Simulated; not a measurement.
# Hg2Se: a closer look at a trial structure, part 2 of 3

Aim: for this structure of Hg2Se, compute bands, density of states and charges, tighten the relaxation, test it by its phonons and fit an equation of state.

DFT PBE, scalar-relativistic, plane waves, PAW. The steps go on from the part before.

**6. Force constants and dispersion**

input.yaml

```yaml
crystal:
  lattice:
    - [4.154675524, 0.0, 0.0]
    - [-2.077337762, 3.5980545483, 0.0]
    - [0.0, 0.0, 5.1374194304]
  atoms:
    - { symbol: Hg, position: [0.6666666667, 0.3333333333, 0.1817743775] }
    - { symbol: Hg, position: [0.3333333333, 0.6666666667, 0.8182256225] }
    - { symbol: Se, position: [0.0, 0.0, 0.5] }
basis:
  ecutwfc: 420
kpoints:
  mp_grid: { grid: [12, 12, 10] }
hamiltonian:
  xc: pbe
scf:
  occupations: { method: fermi_dirac, width: 0.15 }
output:
  eigenvalues: true
phonons:
  method: dfpt
  eigenvectors: true
  qmesh: [2, 2, 1]
  temperatures: { t_max: 1000, t_step: 100 }
  qpath:
    path:
      - [[0.0, 0.0, 0.0], [0.5, 0.0, 0.0], [0.33333333, 0.33333333, 0.0], [0.0, 0.0, 0.0], [0.0, 0.0, 0.5], [0.5, 0.0, 0.5], [0.33333333, 0.33333333, 0.5], [0.0, 0.0, 0.5]]
      - [[0.5, 0.0, 0.5], [0.5, 0.0, 0.0]]
      - [[0.33333333, 0.33333333, 0.5], [0.33333333, 0.33333333, 0.0]]
    npoints: 8
```

The run is started by

```
dft run input.yaml --threads 1 --pin off --max-ram 2048MiB --backend cpu --events-out ev --progress --plain --runs-dir out
```

Log:

```text
Warning: RAYON_NUM_THREADS=1 ignored (pool sized by the plan → 1); use --threads N
band count auto-derived: 35 (N_el = 56.0; filled up to band 28; 34 by the electrons, moments and atoms)
Engine: dft, x86_64-unknown-linux-gnu
Pseudopotentials: kind: paw
Pseudopotential: Hg, paw, valence charge 20, recommended cutoff 420 eV (normal), Hg.paw
Pseudopotential: Se, paw, valence charge 16, recommended cutoff 420 eV (normal), Se.paw
Functional definition: PBE
  parameter kappa = 0.804
  parameter beta = 0.06672455060314922
  exchange = pbe_x(kappa = kappa, mu = beta*pi^2/3)
  correlation = pbe_c(beta = beta)
Crystal: 3 atoms, lattice volume = 76.798 Å³
Basis set: ecut = 420 eV, 1487 PW (Γ), exchange–correlation on 60×60×72 points (8 copies of the dense FFT grid, shifted against one another)
Bands: 35, of which v1, the nominal top of the filled ones, is band 28 counted from 1 (27 counted from 0)
Symmetry: 12 space group operations
k-points: 162 of 1440
Non-local potential: Hg, projectors of the file, l = 0: 3, l = 1: 2, l = 2: 2, l = 3: 1
Non-local potential: Se, projectors of the file, l = 0: 2, l = 1: 2, l = 2: 3, l = 3: 1
PAW form: soft (Blöchl's): semilocal exchange-correlation on the pseudo side does not see the compensation charge
PAW one-centre angular grid: Hg, 590 points (default); XC on 64 Gauss nodes
PAW one-centre angular grid: Se, 590 points (default); XC on 64 Gauss nodes
Initial density: superposition of atomic densities (neutral atoms: chi_scale 0, normalization atom), corrected by the library's trained network
Initial wavefunctions: pseudopotential atomic-orbital guess
Functional: x = pbe(κ = 0.804, μ = 0.2195149727645171), c = pbe(β = 0.06672455060314922)
SCF iter   1: F=—  HF=-33096.109823 eV  |F-HF|=—  |Δ(HF+E_count)|=         —  Δρ=1.40e-3  dr2=2.64e-3  ethr=1.77e-3  ⟨swp⟩=5.6  Hψ=21127  notcnv=0  defer=33
preconditioner: auto → LDOS  [metal: Δε(μ)=0.024 eV  Ē_g=11.668 eV  σ=0.150 eV  W_gap=0.04  n_scr=22 (ndim 8)  ℏωp=23.2 eV  f_vac=0.046  D(μ)=1.05/eV (n_scr^D=2)  β→1.0]
SCF iter   2: F=—  HF=-33096.110691 eV  |F-HF|=—  |Δ(HF+E_count)|=   8.67e-4  Δρ=3.54e-4  dr2=6.85e-5  ethr=4.71e-6  ⟨swp⟩=2.0  Hψ=9417  notcnv=0  defer=33
SCF iter   3: F=—  HF=-33096.110707 eV  |F-HF|=—  |Δ(HF+E_count)|=   1.63e-5  Δρ=2.19e-4  dr2=4.29e-5  ethr=1.22e-7  ⟨swp⟩=2.0  Hψ=9865  notcnv=0  defer=33
SCF iter   4: F=—  HF=-33096.110675 eV  |F-HF|=—  |Δ(HF+E_count)|=   3.21e-5  Δρ=2.39e-5  dr2=5.59e-7  ethr=7.66e-8  ⟨swp⟩=2.0  Hψ=8786  notcnv=0  defer=33
SCF iter   5: F=—  HF=-33096.110670 eV  |F-HF|=—  |Δ(HF+E_count)|=   4.52e-6  Δρ=7.99e-6  dr2=4.10e-8  ethr=9.99e-10  ⟨swp⟩=2.0  Hψ=8842  notcnv=0  defer=33
SCF iter   6: F=—  HF=-33096.110670 eV  |F-HF|=—  |Δ(HF+E_count)|=   1.26e-8  Δρ=2.10e-6  dr2=2.08e-9  ethr=7.32e-11  ⟨swp⟩=2.0  Hψ=9746  notcnv=0  defer=33
SCF iter   7: F=—  HF=-33096.110670 eV  |F-HF|=—  |Δ(HF+E_count)|=   1.91e-9  Δρ=5.18e-7  dr2=2.46e-10  ethr=3.71e-12  ⟨swp⟩=2.0  Hψ=7800  notcnv=0  defer=33
SCF iter   8: F=—  HF=-33096.110670 eV  |F-HF|=—  |Δ(HF+E_count)|=  8.00e-11  Δρ=1.71e-7  dr2=1.25e-11  ethr=1.00e-12  ⟨swp⟩=2.0  Hψ=7717  notcnv=0  defer=33
SCF iter   9: F=-33096.110670 eV  HF=-33096.110670 eV  |F-HF|=1.46e-11  |Δ(HF+E_count)|=  2.91e-11  Δρ=2.76e-8  dr2=3.74e-13  ethr=1.00e-12  ⟨swp⟩=8.1  Hψ=26109  notcnv=0
SCF 1 converged in 9 iterations: F = -33096.110670 eV  dr2 = 3.74e-13
phonons: the bands overlap, so this run is a metal and interpolates without the dipole-dipole term. If the crystal is really an insulator or semiconductor, its LO-TO splitting is missing
NSCF: frozen V_eff on 162 k-points
NSCF: frozen V_eff on 398 k-points
DFPT response loops at q = (0, 0, 0) (fractional): preconditioner auto → Kerker (q_TF=auto, 2.588 Å⁻¹) (partly filled bands, converged f_vac=0.045); β = 1.00, the filter's whole step (`scf.mixing.beta` (0.50) is not read by the response loops under this deck's `scf.mixing.preconditioner`; to damp them name `kerker` or `kerker_dos`, under which they read `scf.mixing.beta`, and type it under 1.00, their step now; both keys bind the ground state too); Broyden in place of MSR1
the response loops of the zone centre start from zero, take more passes and end by a threshold: the memory limit or budget leaves too little room for the subspace of the ground state's own states beside the solves, or none could be made (phonons.method)
NSCF: frozen V_eff on 796 k-points
DFPT response loops at q = (0, -0.5, 0) (fractional): mixed as the last ones told, above
phonons.qmesh, q = [0.0000, -0.5000, 0.0000]: its response loops start from zero, take more passes and end by a threshold: the memory limit or budget leaves too little room for the subspace of the ground state's own states beside the solves, or none could be made (phonons.method)
```

Wall time 11 min (1 thread of Intel Xeon 6975P-C (Granite Rapids), shared host).

The run hit its time limit, so its numbers aren't used.

**7. Zone-centre modes**

Changes to input.yaml since step 6:

```diff
@@ -22,9 +22 @@
   eigenvectors: true
-  qmesh: [2, 2, 1]
-  temperatures: { t_max: 1000, t_step: 100 }
-  qpath:
-    path:
-      - [[0.0, 0.0, 0.0], [0.5, 0.0, 0.0], [0.33333333, 0.33333333, 0.0], [0.0, 0.0, 0.0], [0.0, 0.0, 0.5], [0.5, 0.0, 0.5], [0.33333333, 0.33333333, 0.5], [0.0, 0.0, 0.5]]
-      - [[0.5, 0.0, 0.5], [0.5, 0.0, 0.0]]
-      - [[0.33333333, 0.33333333, 0.5], [0.33333333, 0.33333333, 0.0]]
-    npoints: 8
```

The run is started by

```
dft run input.yaml --threads 1 --pin off --max-ram 2048MiB --backend cpu --events-out ev --progress --plain --runs-dir out
```

Log:

```text
Warning: RAYON_NUM_THREADS=1 ignored (pool sized by the plan → 1); use --threads N
band count auto-derived: 35 (N_el = 56.0; filled up to band 28; 34 by the electrons, moments and atoms)
Engine: dft, x86_64-unknown-linux-gnu
Pseudopotentials: kind: paw
Pseudopotential: Hg, paw, valence charge 20, recommended cutoff 420 eV (normal), Hg.paw
Pseudopotential: Se, paw, valence charge 16, recommended cutoff 420 eV (normal), Se.paw
Functional definition: PBE
  parameter kappa = 0.804
  parameter beta = 0.06672455060314922
  exchange = pbe_x(kappa = kappa, mu = beta*pi^2/3)
  correlation = pbe_c(beta = beta)
Crystal: 3 atoms, lattice volume = 76.798 Å³
Basis set: ecut = 420 eV, 1487 PW (Γ), exchange–correlation on 60×60×72 points (8 copies of the dense FFT grid, shifted against one another)
Bands: 35, of which v1, the nominal top of the filled ones, is band 28 counted from 1 (27 counted from 0)
Symmetry: 12 space group operations
k-points: 398 of 1440 (irreducible under 2 space group operations, time reversal used)
Non-local potential: Hg, projectors of the file, l = 0: 3, l = 1: 2, l = 2: 2, l = 3: 1
Non-local potential: Se, projectors of the file, l = 0: 2, l = 1: 2, l = 2: 3, l = 3: 1
PAW form: soft (Blöchl's): semilocal exchange-correlation on the pseudo side does not see the compensation charge
PAW one-centre angular grid: Hg, 590 points (default); XC on 64 Gauss nodes
PAW one-centre angular grid: Se, 590 points (default); XC on 64 Gauss nodes
Initial density: superposition of atomic densities (neutral atoms: chi_scale 0, normalization atom), corrected by the library's trained network
Initial wavefunctions: pseudopotential atomic-orbital guess
Functional: x = pbe(κ = 0.804, μ = 0.2195149727645171), c = pbe(β = 0.06672455060314922)
SCF iter   1: F=—  HF=-33096.109834 eV  |F-HF|=—  |Δ(HF+E_count)|=         —  Δρ=1.40e-3  dr2=2.64e-3  ethr=1.77e-3  ⟨swp⟩=5.6  Hψ=51868  notcnv=0  defer=77
preconditioner: auto → LDOS  [metal: Δε(μ)=0.024 eV  Ē_g=11.668 eV  σ=0.150 eV  W_gap=0.04  n_scr=22 (ndim 8)  ℏωp=23.2 eV  f_vac=0.046  D(μ)=1.05/eV (n_scr^D=2)  β→1.0]
SCF iter   2: F=—  HF=-33096.110687 eV  |F-HF|=—  |Δ(HF+E_count)|=   8.54e-4  Δρ=3.52e-4  dr2=6.81e-5  ethr=4.71e-6  ⟨swp⟩=2.0  Hψ=23134  notcnv=0  defer=80
SCF iter   3: F=—  HF=-33096.110704 eV  |F-HF|=—  |Δ(HF+E_count)|=   1.69e-5  Δρ=2.17e-4  dr2=4.25e-5  ethr=1.22e-7  ⟨swp⟩=2.0  Hψ=24232  notcnv=0  defer=80
SCF iter   4: F=—  HF=-33096.110671 eV  |F-HF|=—  |Δ(HF+E_count)|=   3.32e-5  Δρ=2.42e-5  dr2=5.89e-7  ethr=7.60e-8  ⟨swp⟩=2.0  Hψ=21594  notcnv=0  defer=80
SCF iter   5: F=—  HF=-33096.110670 eV  |F-HF|=—  |Δ(HF+E_count)|=   7.50e-7  Δρ=7.80e-6  dr2=3.86e-8  ethr=1.05e-9  ⟨swp⟩=2.0  Hψ=21739  notcnv=0  defer=80
SCF iter   6: F=—  HF=-33096.110670 eV  |F-HF|=—  |Δ(HF+E_count)|=   1.11e-8  Δρ=2.08e-6  dr2=2.02e-9  ethr=6.89e-11  ⟨swp⟩=2.0  Hψ=23956  notcnv=0  defer=80
SCF iter   7: F=—  HF=-33096.110670 eV  |F-HF|=—  |Δ(HF+E_count)|=   1.78e-9  Δρ=5.03e-7  dr2=2.31e-10  ethr=3.60e-12  ⟨swp⟩=2.0  Hψ=19196  notcnv=0  defer=80
SCF iter   8: F=—  HF=-33096.110670 eV  |F-HF|=—  |Δ(HF+E_count)|=  8.73e-11  Δρ=1.68e-7  dr2=1.29e-11  ethr=1.00e-12  ⟨swp⟩=2.0  Hψ=18990  notcnv=0  defer=80
SCF iter   9: F=-33096.110670 eV  HF=-33096.110670 eV  |F-HF|=7.28e-12  |Δ(HF+E_count)|=  2.91e-11  Δρ=2.75e-8  dr2=3.75e-13  ethr=1.00e-12  ⟨swp⟩=8.1  Hψ=64194  notcnv=0
SCF 1 converged in 9 iterations: F = -33096.110670 eV  dr2 = 3.75e-13
DFPT response loops at Γ: preconditioner auto → Kerker (q_TF=auto, 2.588 Å⁻¹) (partly filled bands, converged f_vac=0.045); β = 1.00, the filter's whole step (`scf.mixing.beta` (0.50) is not read by the response loops under this deck's `scf.mixing.preconditioner`; to damp them name `kerker` or `kerker_dos`, under which they read `scf.mixing.beta`, and type it under 1.00, their step now; both keys bind the ground state too); Broyden in place of MSR1
the response loops of the zone centre start from zero, take more passes and end by a threshold: the memory limit or budget leaves too little room for the subspace of the ground state's own states beside the solves, or none could be made (phonons.method)
```

It took 3.6 min on 1 thread of Intel Xeon 6975P-C (Granite Rapids), shared host.

The run hit its time limit, so its numbers aren't used.

(Part 2 of 3 ends here.)
